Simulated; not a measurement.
# BaSr3Ti4O12: further runs on the relaxed cell, part 2 of 3

Aim: for BaSr3Ti4O12, get the carriers' masses, compare with the cell as listed and compute the optical spectrum.

DFT r2SCAN, scalar-relativistic, plane waves, PAW. Earlier steps stand in the parts before.

## 5. Atoms relaxed in the listed cell

input.yaml reads:

```yaml
crystal:
  lattice:
    - [3.968352, 0.0, 0.0]
    - [0.0, 3.968352, 0.0]
    - [0.0, 0.0, 15.876415]
  atoms:
    - { symbol: Ba, position: [0.0, 0.0, 0.0] }
    - { symbol: Sr, position: [0.0, 0.0, 0.25092] }
    - { symbol: Sr, position: [0.0, 0.0, 0.5] }
    - { symbol: Sr, position: [0.0, 0.0, 0.74908] }
    - { symbol: Ti, position: [0.5, 0.5, 0.128175] }
    - { symbol: Ti, position: [0.5, 0.5, 0.375439] }
    - { symbol: Ti, position: [0.5, 0.5, 0.624561] }
    - { symbol: Ti, position: [0.5, 0.5, 0.871825] }
    - { symbol: O, position: [0.0, 0.5, 0.129738] }
    - { symbol: O, position: [0.0, 0.5, 0.375192] }
    - { symbol: O, position: [0.0, 0.5, 0.624808] }
    - { symbol: O, position: [0.0, 0.5, 0.870262] }
    - { symbol: O, position: [0.5, 0.5, 0.0] }
    - { symbol: O, position: [0.5, 0.5, 0.251433] }
    - { symbol: O, position: [0.5, 0.5, 0.5] }
    - { symbol: O, position: [0.5, 0.5, 0.748567] }
    - { symbol: O, position: [0.5, 0.0, 0.129738] }
    - { symbol: O, position: [0.5, 0.0, 0.375192] }
    - { symbol: O, position: [0.5, 0.0, 0.624808] }
    - { symbol: O, position: [0.5, 0.0, 0.870262] }
basis:
  ecutwfc: 500
kpoints:
  mp_grid: { grid: [8, 8, 2] }
hamiltonian:
  xc: r2scan
scf:
  occupations: { method: gaussian, width: 0.02 }
output:
  forces: true
  stress: true
  eigenvalues: true
  write_density: true
  write_potential: true
  elf: true
  volumetric_format: npy
relax:
  adjacent_minimum: "off"
  f_tol: 0.01
  max_steps: 40
```

Launch:

```console
> dft run input.yaml --threads 4 --pin off --max-ram 10240MiB --backend cpu --events-out ev --progress --plain --runs-dir out
```

What it wrote:

```text
Warning: output.stress: scf.convergence.dr2_threshold = 1e-7 eV (the SCF's general default) is looser than the 2e-9 eV advised for a printed stress (1e-10 eV for each atom of the cell: 20). What an SCF threshold leaves in a stress goes as its square root, and in the free energy as the threshold itself, and one threshold admits the most on a small cell: of the crystals measured, under no hybrid functional and no lock of the moments, on runs that ended without the residual-converged pass, on stresses that held no estimate of that error, the worst erred by over 100 MPa in a component at 1e-7 eV an atom and by under 5 at 1e-10. Every solve of this run answers to scf.convergence.dr2_threshold, and the tensor of one is reported: a single SCF on the reported geometry and on this run's grids (its basis.xc_grid and basis.ecutrho_ratio typed), with scf.convergence.dr2_threshold at 2e-9 eV or tighter, prints it and tightens no other solve. Else set scf.convergence.dr2_threshold to 2e-9 eV or tighter. The threshold is an SCF's pass mark: one that does not reach it within its budget of iterations ends unconverged, or closes short of it on a stop that the run arms, and scf.convergence.dr2_threshold's page says what that costs each kind of run
Warning: RAYON_NUM_THREADS=4 ignored (pool sized by the plan → 4); use --threads N
Engine: dft, x86_64-unknown-linux-gnu
Pseudopotentials: kind: paw
Pseudopotential: Ba, paw, valence charge 10, recommended cutoff 500 eV (meta_gga), Ba.paw
Pseudopotential: Sr, paw, valence charge 10, recommended cutoff 500 eV (meta_gga), Sr.paw
Pseudopotential: Ti, paw, valence charge 12, recommended cutoff 500 eV (meta_gga), Ti.paw
Pseudopotential: O, paw, valence charge 6, recommended cutoff 500 eV (meta_gga), O.paw
Functional definition: r2SCAN
  parameter k0 = 0.174
  parameter k1 = 0.065
  parameter a1 = 4.9479
  exchange = r2scan_x(k0 = k0, k1 = k1, a1 = a1)
  correlation = r2scan_c
Crystal: 20 atoms, lattice volume = 250.019 Å³
Basis set: ecut = 500 eV, 6361 PW (Γ), exchange–correlation on 120×120×480 points (64 copies of the dense FFT grid, shifted against one another)
Bands: 100, of which v1, the nominal top of the filled ones, is band 80 counted from 1 (79 counted from 0)
Symmetry: 16 space group operations
Space group: P4/mmm (ITA 123), of the structure as read, at distance tolerance 6.3e-5 Å
k-points: 30 of 128
Non-local potential: Ba, projectors of the file, l = 0: 3, l = 1: 2, l = 2: 2, l = 3: 2
Non-local potential: Sr, projectors of the file, l = 0: 3, l = 1: 2, l = 2: 2
Non-local potential: Ti, projectors of the file, l = 0: 3, l = 1: 2, l = 2: 3, l = 3: 1
Non-local potential: O, projectors of the file, l = 0: 2, l = 1: 2, l = 2: 1
PAW form: soft (Blöchl's): semilocal exchange-correlation on the pseudo side does not see the compensation charge
PAW frozen core: Ba, regenerated for the run's functional (the file was generated under x = pbe(κ = 0.804, μ = 0.2195149727645171), c = pbe(β = 0.06672455060314922))
PAW frozen core: Sr, regenerated for the run's functional (the file was generated under x = pbe(κ = 0.804, μ = 0.2195149727645171), c = pbe(β = 0.06672455060314922))
PAW frozen core: Ti, regenerated for the run's functional (the file was generated under x = pbe(κ = 0.804, μ = 0.2195149727645171), c = pbe(β = 0.06672455060314922))
PAW frozen core: O, regenerated for the run's functional (the file was generated under x = pbe(κ = 0.804, μ = 0.2195149727645171), c = pbe(β = 0.06672455060314922))
PAW one-centre angular grid: Ba, 302 points (default); XC on 160 Gauss nodes
PAW one-centre angular grid: Sr, 302 points (default); XC on 160 Gauss nodes
PAW one-centre angular grid: Ti, 590 points (default); XC on 160 Gauss nodes
PAW one-centre angular grid: O, 302 points (default); XC on 160 Gauss nodes
Initial density: superposition of atomic densities (neutral atoms: chi_scale 0, normalization atom), corrected by the library's trained network
Initial wavefunctions: pseudopotential atomic-orbital guess
Functional: x = r2scan, c = r2scan; τ floored in thin density (d = 2e-4 eV/Å³)
SCF iter   1: F=—  HF=-33507.449329 eV  |F-HF|=—  |Δ(HF+E_count)|=         —  Δρ=2.07e-2  dr2=1.35e0  dr2_τ=9.40e-1  ethr=1.77e-3  ⟨swp⟩=7.1  Hψ=13356  notcnv=0  defer=34
preconditioner: auto → Resta (q_TF=auto, 2.533 Å⁻¹)  ε∞=5.0  [insulator: Δε(μ)=2.659 eV  Ē_g=13.014 eV  σ=0.020 eV  W_gap=1.00  n_scr=68 (ndim 8)  ℏωp=25.9 eV  f_vac=0.000  D(μ)=0.00/eV (n_scr^D=0)  ε∞_Penn≈5.0]
SCF iter   2: F=—  HF=-33507.829767 eV  |F-HF|=—  |Δ(HF+E_count)|=   3.80e-1  Δρ=1.01e-2  dr2=1.36e-1  dr2_τ=6.79e-2  ethr=8.45e-4  ⟨swp⟩=3.1  Hψ=5863  notcnv=0  defer=393
SCF iter   3: F=—  HF=-33507.813596 eV  |F-HF|=—  |Δ(HF+E_count)|=   1.62e-2  Δρ=3.54e-3  dr2=1.99e-2  dr2_τ=1.62e-3  ethr=8.53e-5  ⟨swp⟩=3.0  Hψ=4628  notcnv=0  defer=393
SCF iter   4: F=—  HF=-33507.812083 eV  |F-HF|=—  |Δ(HF+E_count)|=   1.51e-3  Δρ=1.36e-3  dr2=3.12e-3  dr2_τ=5.23e-4  ethr=1.24e-5  ⟨swp⟩=2.8  Hψ=4694  notcnv=0  defer=393
SCF iter   5: F=—  HF=-33507.811716 eV  |F-HF|=—  |Δ(HF+E_count)|=   3.68e-4  Δρ=3.73e-4  dr2=2.93e-4  dr2_τ=3.41e-5  ethr=1.95e-6  ⟨swp⟩=2.1  Hψ=4316  notcnv=0  defer=393
SCF iter   6: F=—  HF=-33507.811547 eV  |F-HF|=—  |Δ(HF+E_count)|=   1.69e-4  Δρ=1.48e-4  dr2=4.70e-5  dr2_τ=6.96e-6  ethr=1.83e-7  ⟨swp⟩=2.0  Hψ=4299  notcnv=0  defer=393
SCF iter   7: F=—  HF=-33507.811553 eV  |F-HF|=—  |Δ(HF+E_count)|=   5.93e-6  Δρ=4.81e-5  dr2=5.29e-6  dr2_τ=4.54e-7  ethr=2.94e-8  ⟨swp⟩=2.2  Hψ=4017  notcnv=0  defer=393
SCF iter   8: F=-33507.811553 eV  HF=-33507.811553 eV  |F-HF|=6.38e-7  |Δ(HF+E_count)|=   7.18e-7  Δρ=2.04e-5  dr2=9.58e-7  dr2_τ=1.43e-7  ethr=1.56e-9  ⟨swp⟩=19.3  Hψ=32031  notcnv=0
SCF 1 converged in 8 iterations: F = -33507.811553 eV  dr2 = 9.58e-7
relax step   1: F+E_penalty+E_count = -33507.81155260 eV  Δ(F+E_penalty+E_count) = +0.000e0 eV  max|allowed force component| = 1.277e-1 eV/Å  Δτ_max = 0.0000 Å  (8 SCF iters, dr2 threshold 2.50e-6 eV, accepted)
[... from here on, the SCF cycles and remarks between the steps are left out ...]
relax step   2: F+E_penalty+E_count = -33507.80750257 eV  Δ(F+E_penalty+E_count) = +4.050e-3 eV  max|allowed force component| = 2.999e-1 eV/Å  Δτ_max = 0.0513 Å  (7 SCF iters, dr2 threshold 1.02e-6 eV, rejected (line search))
relax step   3: F+E_penalty+E_count = -33507.81660009 eV  Δ(F+E_penalty+E_count) = -5.047e-3 eV  max|allowed force component| = 4.383e-2 eV/Å  Δτ_max = 0.0229 Å  (8 SCF iters, accepted)
relax step   4: F+E_penalty+E_count = -33507.81706656 eV  Δ(F+E_penalty+E_count) = -4.665e-4 eV  max|allowed force component| = 2.147e-2 eV/Å  Δτ_max = 0.0036 Å  (7 SCF iters, dr2 threshold 1.20e-7 eV, accepted)
relax step   5: F+E_penalty+E_count = -33507.81715431 eV  Δ(F+E_penalty+E_count) = -8.775e-5 eV  max|allowed force component| = 2.093e-2 eV/Å  Δτ_max = 0.0027 Å  (6 SCF iters, accepted)
relax step   6: F+E_penalty+E_count = -33507.81717684 eV  Δ(F+E_penalty+E_count) = -2.253e-5 eV  max|allowed force component| = 3.541e-4 eV/Å  Δτ_max = 0.0008 Å  (5 SCF iters, dr2 threshold 1.05e-7 eV, accepted)
relax step   7: F+E_penalty+E_count = -33507.81717684 eV  Δ(F+E_penalty+E_count) = -6.818e-9 eV  max|allowed force component| = 3.088e-4 eV/Å  Δτ_max = 0.0000 Å  (2 SCF iters, accepted)
iter 1 solved again at ethr=8.76e-12 eV; its pass at ethr=3.10e-3 eV (dr2=1.40e-8 eV) is discarded
SCF iter   1: F=—  HF=-33507.817177 eV  |F-HF|=—  |Δ(HF+E_count)|=         —  Δρ=2.27e-6  dr2=1.41e-8  dr2_τ=1.20e-9  ethr=8.76e-12  ⟨swp⟩=1.0  Hψ=8341  notcnv=0
SCF iter   2: F=-33507.817177 eV  HF=-33507.817177 eV  |F-HF|=4.29e-10  |Δ(HF+E_count)|=  5.38e-10  Δρ=1.44e-6  dr2=5.87e-9  dr2_τ=3.76e-10  ethr=8.76e-12  ⟨swp⟩=7.6  Hψ=16179  notcnv=0
SCF 8 converged in 2 iterations: F = -33507.817177 eV  dr2 = 5.87e-9
SCF converged after 2 iterations
Free energy (F): -33507.817177 eV
Harris-Foulkes:  -33507.817177 eV  (|F-HF|=4.29e-10)
Internal energy: -33507.817177 eV  (E = F + TS)
E sigma→0 (E₀):  -33507.817177 eV
Fermi energy:    10.427253 eV
--- Per-component energies (eV) ---
  E_band       = -963.530882
  E_kinetic    = 4114.977710
  E_local      = -9427.458456  (includes V_loc(G=0)·N_el)
  E_nonlocal   = 1231.518844
  E_hartree    = 3383.238940
  E_xc         = -1916.585470
  E_vxc        = -2502.481173  (∫ρ·V_xc dr)
  E_paw        = -19530.845440  (= ΣΔE_a)
  E_vpaw       = -1300.836114  (= ΣTr[D̂ρ^β])
  E_aug_tail   = 0.012894  (compensation charges beyond the density's cutoff)
  E_vtau       = 154.257368  (kinetic-family band-sum trace: ∫τ·v_τ [+ j·A + Jᵃ·Aᵃ] dr)
  E_ewald      = -11360.911386
  E_core_change = -1.764813  (= ΣΔE_core)
  E_smearing   = -0.000000  (= −TS)
  E_closure    = -0.000000  (closes the sum)
  Σ components = -33507.817177   (vs F -33507.817177, Δ=0.00e0)
--- Forces (eV/Å), atoms counted from 1 ---
  atom   1  Ba     0.00000000     0.00000000     0.00000000
  atom   2  Sr     0.00000000     0.00000000     0.00027530
  atom   3  Sr     0.00000000     0.00000000     0.00000000
  atom   4  Sr     0.00000000     0.00000000    -0.00027530
  atom   5  Ti    -0.00000000    -0.00000000     0.00007878
  atom   6  Ti    -0.00000000     0.00000000    -0.00006146
  atom   7  Ti    -0.00000000     0.00000000     0.00006146
  atom   8  Ti     0.00000000    -0.00000000    -0.00007878
  atom   9  O      0.00000000     0.00000000    -0.00007122
  atom  10  O      0.00000000     0.00000000    -0.00004650
  atom  11  O      0.00000000     0.00000000     0.00004650
  atom  12  O     -0.00000000     0.00000000     0.00007122
  atom  13  O      0.00000000     0.00000000     0.00000000
  atom  14  O     -0.00000000     0.00000000     0.00007979
  atom  15  O      0.00000000    -0.00000000     0.00000000
  atom  16  O     -0.00000000     0.00000000    -0.00007979
  atom  17  O      0.00000000     0.00000000    -0.00007122
  atom  18  O     -0.00000000     0.00000000    -0.00004650
  atom  19  O     -0.00000000     0.00000000     0.00004650
  atom  20  O      0.00000000     0.00000000     0.00007122
  max |Σ_I F_I| component: 1.04e-17 eV/Å
--- Stress (GPa, compression-positive) ---
       -5.232440       0.000000       0.000000
        0.000000      -5.232440       0.000000
        0.000000       0.000000      -5.241314
  P = ⅓ Tr σ = -5.2354 GPa (-52.354 kbar)
--- Band table (eV; the first three rows and the last of 30) ---
  k-point 0: bands = ["-49.5459", "-49.5456", "-49.5020", "-49.5014", "-24.7617", "-24.7320", "-24.7147", "-24.6936", "-24.6936", "-24.6928", "-24.6928", "-24.6729", "-24.6520", "-24.6520", "-24.6506", "-24.6506", "-24.4734", "-24.4188", "-24.4149", "-16.0712", "-8.9854", "-8.9179", "-8.8732", "-8.7875", "-7.9993", "-7.9735", "-7.9616", "-7.9519", "-7.9419", "-7.9358", "-7.8508", "-7.5999", "-5.8484", "-5.8484", "-5.7968", "-5.7968", "-5.7921", "-5.7921", "-5.7535", "-5.5522", "-5.4383", "-0.7833", "-0.7833", "-0.7576", "5.0599", "5.7770", "5.9813", "6.4665", "6.4665", "6.4924", "6.4924", "6.5483", "6.5483", "6.6543", "6.6543", "6.6701", "7.0561", "7.2259", "7.2259", "7.4695", "7.5965", "7.5965", "7.7823", "7.7841", "7.7841", "7.8058", "7.8089", "7.8276", "8.2004", "8.2004", "8.2044", "8.6018", "8.6018", "8.7492", "8.7492", "8.7710", "8.7710", "9.0133", "9.0310", "9.0310", "11.5070", "11.5089", "11.5089", "11.5619", "11.5858", "11.6544", "12.4155", "12.4155", "12.5016", "12.5016", "13.2729", "13.2729", "13.6533", "13.6565", "13.6669", "13.6887", "13.6930", "14.8952", "15.0211", "15.1277"]
[... 3 lines left out ...]
--- Relaxed structure (7 steps of the walk, 6 accepted, 0 SCFs on fresh bases) ---
  F+E_penalty+E_count = -33507.81717684 eV   max|allowed force component| = 3.088e-4 eV/Å
  atoms:
    - { symbol: Ba, position: [1.1061937307251852e-34, -2.9427407343927483e-35, -1.3273890691120753e-20] }
    - { symbol: Sr, position: [7.042861541806449e-35, 7.730085581888504e-36, 0.25231324663822974] }
    - { symbol: Sr, position: [-1.4502796983800627e-35, -1.3697086040256145e-36, 0.49999999999999994] }
    - { symbol: Sr, position: [1.886311503121781e-35, -3.644657150504144e-36, 0.7476867533617702] }
    - { symbol: Ti, position: [0.49999999999999994, 0.49999999999999994, 0.12903498966543347] }
    - { symbol: Ti, position: [0.49999999999999994, 0.49999999999999994, 0.3762484464388979] }
    - { symbol: Ti, position: [0.49999999999999994, 0.49999999999999994, 0.6237515535611021] }
    - { symbol: Ti, position: [0.49999999999999994, 0.49999999999999994, 0.8709650103345663] }
    - { symbol: O, position: [2.872122539929144e-35, 0.49999999999999994, 0.1304870174477185] }
    - { symbol: O, position: [-1.024674741143038e-34, 0.49999999999999994, 0.3762677209805511] }
    - { symbol: O, position: [-1.5099970977251243e-34, 0.49999999999999994, 0.623732279019449] }
    - { symbol: O, position: [2.8342067308211683e-35, 0.49999999999999994, 0.8695129825522813] }
    - { symbol: O, position: [0.49999999999999994, 0.49999999999999994, -1.3273890691120753e-20] }
    - { symbol: O, position: [0.49999999999999994, 0.49999999999999994, 0.25230186321629905] }
    - { symbol: O, position: [0.49999999999999994, 0.49999999999999994, 0.49999999999999994] }
    - { symbol: O, position: [0.49999999999999994, 0.49999999999999994, 0.7476981367837008] }
    - { symbol: O, position: [0.49999999999999994, -4.7821314237434094e-36, 0.1304870174477185] }
    - { symbol: O, position: [0.49999999999999994, 1.2843980335326703e-36, 0.3762677209805511] }
    - { symbol: O, position: [0.49999999999999994, -2.1749455999562447e-35, 0.623732279019449] }
    - { symbol: O, position: [0.49999999999999994, -4.7821314237434094e-36, 0.8695129825522813] }
```

Wall time 5.5 min (4 threads of Intel Xeon at 2.50GHz (Skylake/Cascade Lake), shared host); peak memory 2.2 GiB.

Step by step:

```
step  energy from step 1 (eV/cell)  largest force component (eV/Å)
   1                        0.0000                          0.1277
   2                        0.0040                          0.2999
   3                       -0.0050                          0.0438
   4                       -0.0055                          0.0215
   5                       -0.0056                          0.0209
   6                       -0.0056                          0.0004
   7                       -0.0056                          0.0003
```

Step 1 is the start. Step 2 was tried and not accepted.

Density in a lattice plane of the grid's cell (edges 3.97 and 15.88 Å, at 0.000 of the third edge), which holds Ba and Sr and O.

Values in e/Å³, 12 rows by 6 columns:
```
0.23 0.15 0.35 1.03 0.35 0.15
0.11 0.10 0.58 2.33 0.58 0.10
1.02 2.06 0.12 0.03 0.12 2.06
0.15 0.11 0.42 1.42 0.42 0.11
0.12 0.10 0.48 1.72 0.48 0.10
0.99 2.06 0.12 0.03 0.13 2.06
0.12 0.10 0.48 1.72 0.48 0.10
0.15 0.11 0.42 1.42 0.42 0.11
1.02 2.06 0.12 0.03 0.12 2.06
0.11 0.10 0.58 2.33 0.58 0.10
0.23 0.15 0.35 1.03 0.35 0.15
0.18 1.35 0.23 0.04 0.23 1.35
```
Columns run along the first of these edges and rows up along the second, over one cell in 6 and 12 even steps from the bottom left corner. Atoms in the plane (fractional): Ba at (0.00, 1.00), Sr at (0.00, 0.25), Sr at (1.00, 0.50), Sr at (0.00, 0.75), O at (0.50, 0.13), O at (0.50, 0.38), O at (0.50, 0.62), O at (0.50, 0.87).

ELF in the same plane.

Values, 12 rows by 6 columns:
```
0.47 0.13 0.50 0.79 0.50 0.13
0.12 0.05 0.71 0.81 0.71 0.05
0.00 0.85 0.16 0.02 0.16 0.85
0.21 0.05 0.63 0.81 0.63 0.05
0.16 0.05 0.67 0.81 0.67 0.05
0.00 0.85 0.16 0.01 0.16 0.85
0.16 0.05 0.67 0.81 0.67 0.05
0.21 0.05 0.63 0.81 0.63 0.05
0.00 0.85 0.16 0.02 0.16 0.85
0.12 0.05 0.71 0.81 0.71 0.05
0.47 0.13 0.50 0.79 0.50 0.13
0.05 0.76 0.48 0.01 0.48 0.76
```
Columns run along the first of these edges and rows up along the second, over one cell in 6 and 12 even steps from the bottom left corner. Atoms in the plane (fractional): Ba at (0.00, 1.00), Sr at (0.00, 0.25), Sr at (1.00, 0.50), Sr at (0.00, 0.75), O at (0.50, 0.13), O at (0.50, 0.38), O at (0.50, 0.62), O at (0.50, 0.87).

Both are smooth fields of the valence electrons: close to the nuclei they are not physical.

The highest ELF values outside the cores: 0.83 in the shell around O, 0.6 Å from O; 0.83 beside O, off the lines to its neighbours, 0.7 Å from O.

(Part 2 of 3 ends here.)
